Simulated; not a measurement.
# ZnS (Wurtzite): field gradients as cell or settings change, part 3 of 4

More tests of how the quadrupolar parameters of ZnS (Wurtzite) respond to changes of cell, atoms or settings. The cell is a structure deposited in the COD. Its positions were relaxed in an earlier run. Planned: z stretched by -3 %, ions relaxed; z stretched by -2 %, ions relaxed; z stretched by -1 %, ions relaxed; z stretched by +1 %, ions relaxed.

DFT, PBE, plane-wave PAW, default files, scalar-relativistic, frozen cores. The steps go on from the part before.

**4. Z stretched by -1 %, ions relaxed**

Input file input.yaml:

```yaml
crystal:
  lattice:
    - [3.8227, 0.0, 0.0]
    - [-1.91135, 3.310555311, 0.0]
    - [0.0, 0.0, 6.198093]
  atoms:
    - { symbol: Zn, position: [0.3333333333, 0.6666666667, 0.0] }
    - { symbol: Zn, position: [0.6666666667, 0.3333333333, 0.5] }
    - { symbol: S, position: [0.3333333333, 0.6666666667, 0.3748] }
    - { symbol: S, position: [0.6666666667, 0.3333333333, 0.8748] }
kpoints:
  mp_grid: { grid: [13, 13, 7] }
scf:
  occupations: { method: fermi_dirac, width: 0.02 }
hamiltonian:
  xc: pbe
  pseudopotentials: { kind: paw, frozen_core: stored }
output:
  forces: true
  stress: true
  populations: true
  efg: { quadrupole_moments_barn: { Zn: 0.122, S: -0.0694 } }
relax:
  f_tol: 0.02
  max_steps: 60
```

On the command line:

```sh
$ dft run input.yaml --threads 1 --pin off --max-ram 3072MiB --backend cpu --events-out ev --progress --plain --runs-dir out
```

What it wrote:

```text
Warning: output.stress: scf.convergence.dr2_threshold = 1e-7 eV (the SCF's general default) is looser than the 4e-10 eV advised for a printed stress (1e-10 eV for each atom of the cell: 4). What an SCF threshold leaves in a stress goes as its square root, and in the free energy as the threshold itself, and one threshold admits the most on a small cell: of the crystals measured, under no hybrid functional and no lock of the moments, on runs that ended without the residual-converged pass, on stresses that held no estimate of that error, the worst erred by over 100 MPa in a component at 1e-7 eV an atom and by under 5 at 1e-10. Every solve of this run answers to scf.convergence.dr2_threshold, and the tensor of one is reported: a single SCF on the reported geometry and on this run's grids (its basis.xc_grid and basis.ecutrho_ratio typed), with scf.convergence.dr2_threshold at 4e-10 eV or tighter, prints it and tightens no other solve. Else set scf.convergence.dr2_threshold to 4e-10 eV or tighter. The threshold is an SCF's pass mark: one that does not reach it within its budget of iterations ends unconverged, or closes short of it on a stop that the run arms, and scf.convergence.dr2_threshold's page says what that costs each kind of run
Warning: RAYON_NUM_THREADS=1 ignored (pool sized by the plan → 1); use --threads N
Engine: dft, x86_64-unknown-linux-gnu
Pseudopotentials: kind: paw
Pseudopotential: Zn, paw, valence charge 12, recommended cutoff 420 eV (normal), Zn.paw
Pseudopotential: S, paw, valence charge 6, recommended cutoff 420 eV (normal), S.paw
Functional definition: PBE
  parameter kappa = 0.804
  parameter beta = 0.06672455060314922
  exchange = pbe_x(kappa = kappa, mu = beta*pi^2/3)
  correlation = pbe_c(beta = beta)
Crystal: 4 atoms, lattice volume = 78.438 Å³
Basis set: ecut = 420 eV, 1545 PW (Γ), exchange–correlation on 54×54×90 points (8 copies of the dense FFT grid, shifted against one another)
Bands: 22, of which v1, the nominal top of the filled ones, is band 18 counted from 1 (17 counted from 0)
Symmetry: 12 space group operations
Space group: P63mc (ITA 186), of the structure as read, at distance tolerance 4.3e-5 Å
k-points: 84 of 1183 (time reversal used)
Non-local potential: Zn, projectors of the file, l = 0: 2, l = 1: 2, l = 2: 3, l = 3: 1
Non-local potential: S, projectors of the file, l = 0: 2, l = 1: 2, l = 2: 2
PAW form: soft (Blöchl's): semilocal exchange-correlation on the pseudo side does not see the compensation charge
PAW one-centre angular grid: Zn, 590 points (default); XC on 64 Gauss nodes
PAW one-centre angular grid: S, 110 points (default); XC on 64 Gauss nodes
Initial density: superposition of atomic densities (neutral atoms: chi_scale 0, normalization atom), corrected by the library's trained network
Initial wavefunctions: pseudopotential atomic-orbital guess
Functional: x = pbe(κ = 0.804, μ = 0.2195149727645171), c = pbe(β = 0.06672455060314922)
SCF iter   1: F=—  HF=-8445.439107 eV  |F-HF|=—  |Δ(HF+E_count)|=         —  Δρ=5.08e-4  dr2=2.08e-4  ethr=1.77e-3  ⟨swp⟩=6.2  Hψ=9123  notcnv=0
preconditioner: auto → Resta (q_TF=auto, 2.396 Å⁻¹)  ε∞=6.6  [insulator: Δε(μ)=2.227 eV  Ē_g=10.664 eV  σ=0.020 eV  W_gap=1.00  n_scr=22 (ndim 8)  ℏωp=25.2 eV  f_vac=0.039  D(μ)=0.00/eV (n_scr^D=0)  ε∞_Penn≈6.6]
SCF iter   2: F=—  HF=-8445.439542 eV  |F-HF|=—  |Δ(HF+E_count)|=   4.35e-4  Δρ=4.41e-4  dr2=1.19e-4  ethr=5.78e-7  ⟨swp⟩=2.7  Hψ=4501  notcnv=0
SCF iter   3: F=—  HF=-8445.439617 eV  |F-HF|=—  |Δ(HF+E_count)|=   7.46e-5  Δρ=1.36e-4  dr2=1.33e-5  ethr=3.29e-7  ⟨swp⟩=2.0  Hψ=3192  notcnv=0
iter 4 did not close the SCF: its close was put off for the readings that it lacked (scf_convergence_deferred on its scf_iter line)
SCF iter   4: F=-8445.439624 eV  HF=-8445.439626 eV  |F-HF|=2.03e-6  |Δ(HF+E_count)|=   9.22e-6  Δρ=6.63e-5  dr2=3.68e-6  ethr=3.70e-8  ⟨swp⟩=2.0  Hψ=3360  notcnv=0
iter 5 did not close the SCF: its close was put off for the readings that it lacked (scf_convergence_deferred on its scf_iter line)
SCF iter   5: F=-8445.439626 eV  HF=-8445.439626 eV  |F-HF|=2.66e-7  |Δ(HF+E_count)|=   4.94e-7  Δρ=2.37e-5  dr2=4.20e-7  ethr=1.02e-8  ⟨swp⟩=2.0  Hψ=2969  notcnv=0
SCF iter   6: F=-8445.439626 eV  HF=-8445.439626 eV  |F-HF|=3.24e-9  |Δ(HF+E_count)|=   3.32e-7  Δρ=1.10e-5  dr2=7.57e-8  ethr=1.17e-9  ⟨swp⟩=1.5  Hψ=5650  notcnv=0
SCF 1 converged in 6 iterations: F = -8445.439626 eV  dr2 = 7.57e-8
relax step   1: F+E_penalty+E_count = -8445.43962615 eV  Δ(F+E_penalty+E_count) = +0.000e0 eV  max|allowed force component| = 6.346e-2 eV/Å  Δτ_max = 0.0000 Å  (6 SCF iters, dr2 threshold 1.00e-5 eV, accepted)
Initial density: handed on by an earlier stage of this run
Initial wavefunctions: those handed on with the density
iter 1 solved again at ethr=3.34e-8 eV; its pass at ethr=3.10e-3 eV (dr2=1.20e-5 eV) is discarded
SCF iter   1: F=—  HF=-8445.440050 eV  |F-HF|=—  |Δ(HF+E_count)|=         —  Δρ=1.70e-4  dr2=1.26e-5  ethr=3.34e-8  ⟨swp⟩=2.9  Hψ=7261  notcnv=0
preconditioner: auto → Resta (q_TF=auto, 2.396 Å⁻¹)  ε∞=6.6  [insulator: Δε(μ)=2.233 eV  Ē_g=10.662 eV  σ=0.020 eV  W_gap=1.00  n_scr=22 (ndim 8)  ℏωp=25.2 eV  f_vac=0.039  D(μ)=0.00/eV (n_scr^D=0)  ε∞_Penn≈6.6]
SCF iter   2: F=—  HF=-8445.439984 eV  |F-HF|=—  |Δ(HF+E_count)|=   6.65e-5  Δρ=8.53e-5  dr2=3.33e-6  ethr=3.34e-8  ⟨swp⟩=2.0  Hψ=3066  notcnv=0
SCF iter   3: F=—  HF=-8445.439983 eV  |F-HF|=—  |Δ(HF+E_count)|=   5.62e-7  Δρ=1.57e-5  dr2=1.46e-7  ethr=9.24e-9  ⟨swp⟩=2.0  Hψ=3056  notcnv=0
SCF iter   4: F=-8445.439983 eV  HF=-8445.439983 eV  |F-HF|=1.43e-7  |Δ(HF+E_count)|=   3.76e-8  Δρ=1.31e-5  dr2=8.46e-8  ethr=2.78e-10  ⟨swp⟩=4.7  Hψ=6894  notcnv=0
SCF 2 converged in 4 iterations: F = -8445.439983 eV  dr2 = 8.46e-8
relax step   2: F+E_penalty+E_count = -8445.43998288 eV  Δ(F+E_penalty+E_count) = -3.567e-4 eV  max|allowed force component| = 4.284e-2 eV/Å  Δτ_max = 0.0017 Å  (4 SCF iters, accepted)
SCF iter   1: F=—  HF=-8445.440367 eV  |F-HF|=—  |Δ(HF+E_count)|=         —  Δρ=3.52e-4  dr2=5.46e-5  ethr=1.52e-6  ⟨swp⟩=3.1  Hψ=5365  notcnv=0
preconditioner: auto → Resta (q_TF=auto, 2.396 Å⁻¹)  ε∞=6.6  [insulator: Δε(μ)=2.237 eV  Ē_g=10.662 eV  σ=0.020 eV  W_gap=1.00  n_scr=22 (ndim 8)  ℏωp=25.2 eV  f_vac=0.039  D(μ)=0.00/eV (n_scr^D=0)  ε∞_Penn≈6.6]
SCF iter   2: F=—  HF=-8445.440291 eV  |F-HF|=—  |Δ(HF+E_count)|=   7.59e-5  Δρ=1.80e-4  dr2=1.51e-5  ethr=1.52e-7  ⟨swp⟩=2.0  Hψ=3718  notcnv=0
SCF iter   3: F=—  HF=-8445.440289 eV  |F-HF|=—  |Δ(HF+E_count)|=   2.22e-6  Δρ=2.89e-5  dr2=5.81e-7  ethr=4.20e-8  ⟨swp⟩=2.0  Hψ=2891  notcnv=0
SCF iter   4: F=—  HF=-8445.440289 eV  |F-HF|=—  |Δ(HF+E_count)|=   3.51e-7  Δρ=3.13e-5  dr2=4.44e-7  ethr=2.78e-10  ⟨swp⟩=5.0  Hψ=7999  notcnv=0
SCF iter   5: F=-8445.440289 eV  HF=-8445.440289 eV  |F-HF|=8.26e-9  |Δ(HF+E_count)|=   2.60e-7  Δρ=3.63e-6  dr2=1.11e-8  ethr=2.78e-10  ⟨swp⟩=3.0  Hψ=8011  notcnv=0
SCF 3 converged in 5 iterations: F = -8445.440289 eV  dr2 = 1.11e-8
relax step   3: F+E_penalty+E_count = -8445.44028894 eV  Δ(F+E_penalty+E_count) = -3.061e-4 eV  max|allowed force component| = 1.079e-3 eV/Å  Δτ_max = 0.0035 Å  (5 SCF iters, accepted)
NSCF: frozen V_eff on 84 k-points
the band table was solved once a step of the walk had ended and its energy, with any forces and stress, was formed, with the checks that follow a solve (8084 applications of the Hamiltonian). They found nothing against the state; the energy, forces and stress were not computed again (output.eigenvalues in the input reference)
SCF converged after 5 iterations
Free energy (F): -8445.440289 eV
Harris-Foulkes:  -8445.440289 eV  (|F-HF|=8.26e-9)
Internal energy: -8445.440289 eV  (E = F + TS)
E sigma→0 (E₀):  -8445.440289 eV
Fermi energy:    6.994693 eV
--- Per-component energies (eV) ---
  E_band       = 12.327523
  E_kinetic    = 477.147608
  E_local      = -4080.744324  (includes V_loc(G=0)·N_el)
  E_nonlocal   = 1285.464783
  E_hartree    = 1707.213765
  E_xc         = -469.050668
  E_vxc        = -279.442860  (∫ρ·V_xc dr)
  E_paw        = -4856.986996  (= ΣΔE_a)
  E_vpaw       = -804.527295  (= ΣTr[D̂ρ^β])
  E_aug_tail   = -0.000745  (compensation charges beyond the density's cutoff)
  E_ewald      = -2508.483711
  E_smearing   = -0.000000  (= −TS)
  E_closure    = 0.000000  (closes the sum)
  Σ components = -8445.440289   (vs F -8445.440289, Δ=0.00e0)
--- Forces (eV/Å), atoms counted from 1 ---
  atom   1  Zn    -0.00000000    -0.00000000    -0.00108182
  atom   2  Zn     0.00000000     0.00000000    -0.00108182
  atom   3  S      0.00000000    -0.00000000     0.00107718
  atom   4  S      0.00000000     0.00000000     0.00107718
  max |Σ_I F_I| component: 9.28e-6 eV/Å
--- Stress (GPa, compression-positive) ---
        1.759444       0.000000       0.000000
        0.000000       1.759444      -0.000000
        0.000000       0.000000       2.937499
  P = ⅓ Tr σ = 2.1521 GPa (21.521 kbar)
--- PAW observables at the nuclei: V_zz in 10²¹ V/m², potentials from the cell's mean, atoms counted from 1 ---
  atom   1  Zn V_zz =    -0.050478   η = 0.0000   by run symmetry: allowed   C_q = -0.1489 MHz
            electrostatic potential = -3941.657129 V   contact ρ = none
  atom   2  Zn V_zz =    -0.050478   η = 0.0000   by run symmetry: allowed   C_q = -0.1489 MHz
            electrostatic potential = -3941.657129 V   contact ρ = none
  atom   3  S  V_zz =    -0.093722   η = 0.0000   by run symmetry: allowed   C_q = +0.1573 MHz
            electrostatic potential = -1633.121057 V   contact ρ = none
  atom   4  S  V_zz =    -0.093722   η = 0.0000   by run symmetry: allowed   C_q = +0.1573 MHz
            electrostatic potential = -1633.121057 V   contact ρ = none
--- Band table (eV; the first three rows and the last of 84) ---
  k-point 0: bands = ["-7.3280", "-6.3628", "-0.4747", "-0.4688", "-0.4688", "-0.3863", "-0.3863", "-0.0197", "-0.0197", "0.0617", "0.0617", "0.2292", "0.5505", "4.9452", "4.9452", "5.8386", "5.8643", "5.8643", "8.1013", "8.8792", "12.1137", "12.1137"]
  k-point 1: bands = ["-7.2873", "-6.4197", "-0.4783", "-0.4662", "-0.4662", "-0.3920", "-0.3920", "-0.0463", "-0.0144", "-0.0144", "0.0589", "0.0589", "0.9965", "4.9870", "4.9870", "5.3956", "5.8145", "5.8145", "8.4921", "8.9343", "12.1409", "12.1409"]
  k-point 2: bands = ["-7.1701", "-6.5728", "-0.4838", "-0.4583", "-0.4583", "-0.4071", "-0.4071", "-0.2896", "-0.0004", "-0.0004", "0.0505", "0.0505", "1.7258", "4.5121", "5.1060", "5.1060", "5.6775", "5.6775", "9.0904", "9.1256", "12.1622", "12.2383"]
  k-point 83: bands = ["-6.1608", "-6.1371", "-0.3552", "-0.3532", "-0.3198", "-0.2599", "-0.1160", "-0.1104", "-0.0091", "-0.0071", "0.3139", "0.3496", "1.1162", "1.1920", "2.6975", "3.0749", "4.4510", "4.5734", "10.4291", "10.5371", "11.8774", "12.6167"]
--- Relaxed structure (3 steps of the walk, 3 accepted, 0 SCFs on fresh bases) ---
  F+E_penalty+E_count = -8445.44028894 eV   max|allowed force component| = 1.079e-3 eV/Å
  atoms:
    - { symbol: Zn, position: [0.3333333333333333, 0.6666666666666666, -0.0008354409131692137] }
    - { symbol: Zn, position: [0.6666666666666666, 0.3333333333333333, 0.4991645590868307] }
    - { symbol: S, position: [0.3333333333333333, 0.6666666666666666, 0.37563544091316925] }
    - { symbol: S, position: [0.6666666666666666, 0.3333333333333333, 0.8756354409131692] }
--- Löwdin populations: 4 sites ---
  site symbol       q [e]
     0     Zn     10.7171
     1     Zn     10.7171
     2      S      7.0867
     3      S      7.0867
  spilling = 0.010900 (of n_electrons = 36.000000)
```

Run time: 85 s. Hardware: 1 thread of Intel Xeon at 2.50GHz (Skylake/Cascade Lake), shared host; peak memory 0.46 GiB.

The steps of the relaxation:

| step | energy change (eV) | largest force component (eV/Å) |
| --- | --- | --- |
| 1 | 0.0000 | 0.063 |
| 2 | -0.0004 | 0.043 |
| 3 | -0.0007 | 0.001 |


The run ends with gap on the mesh 2.24 eV, largest force 0.001 eV/Å, pressure 2.2 GPa.

Beside the values of step 2 (V_zz in 10²¹ V/m²):

| site | atoms | V_zz, step 2 | V_zz, step 4 | η, step 2 | η, step 4 |
| --- | --- | --- | --- | --- | --- |
| Zn | 1, 2 | -0.20 | -0.050 | 0.00 | 0.00 |
| S | 3, 4 | -0.76 | -0.094 | 0.00 | 0.00 |

The sizes of the gradients above 0.15 moved by 88 % at S (-0.76 to -0.094). With rigid cores the core electrons don't respond to the crystal's field.

[end of part 3 of 4]
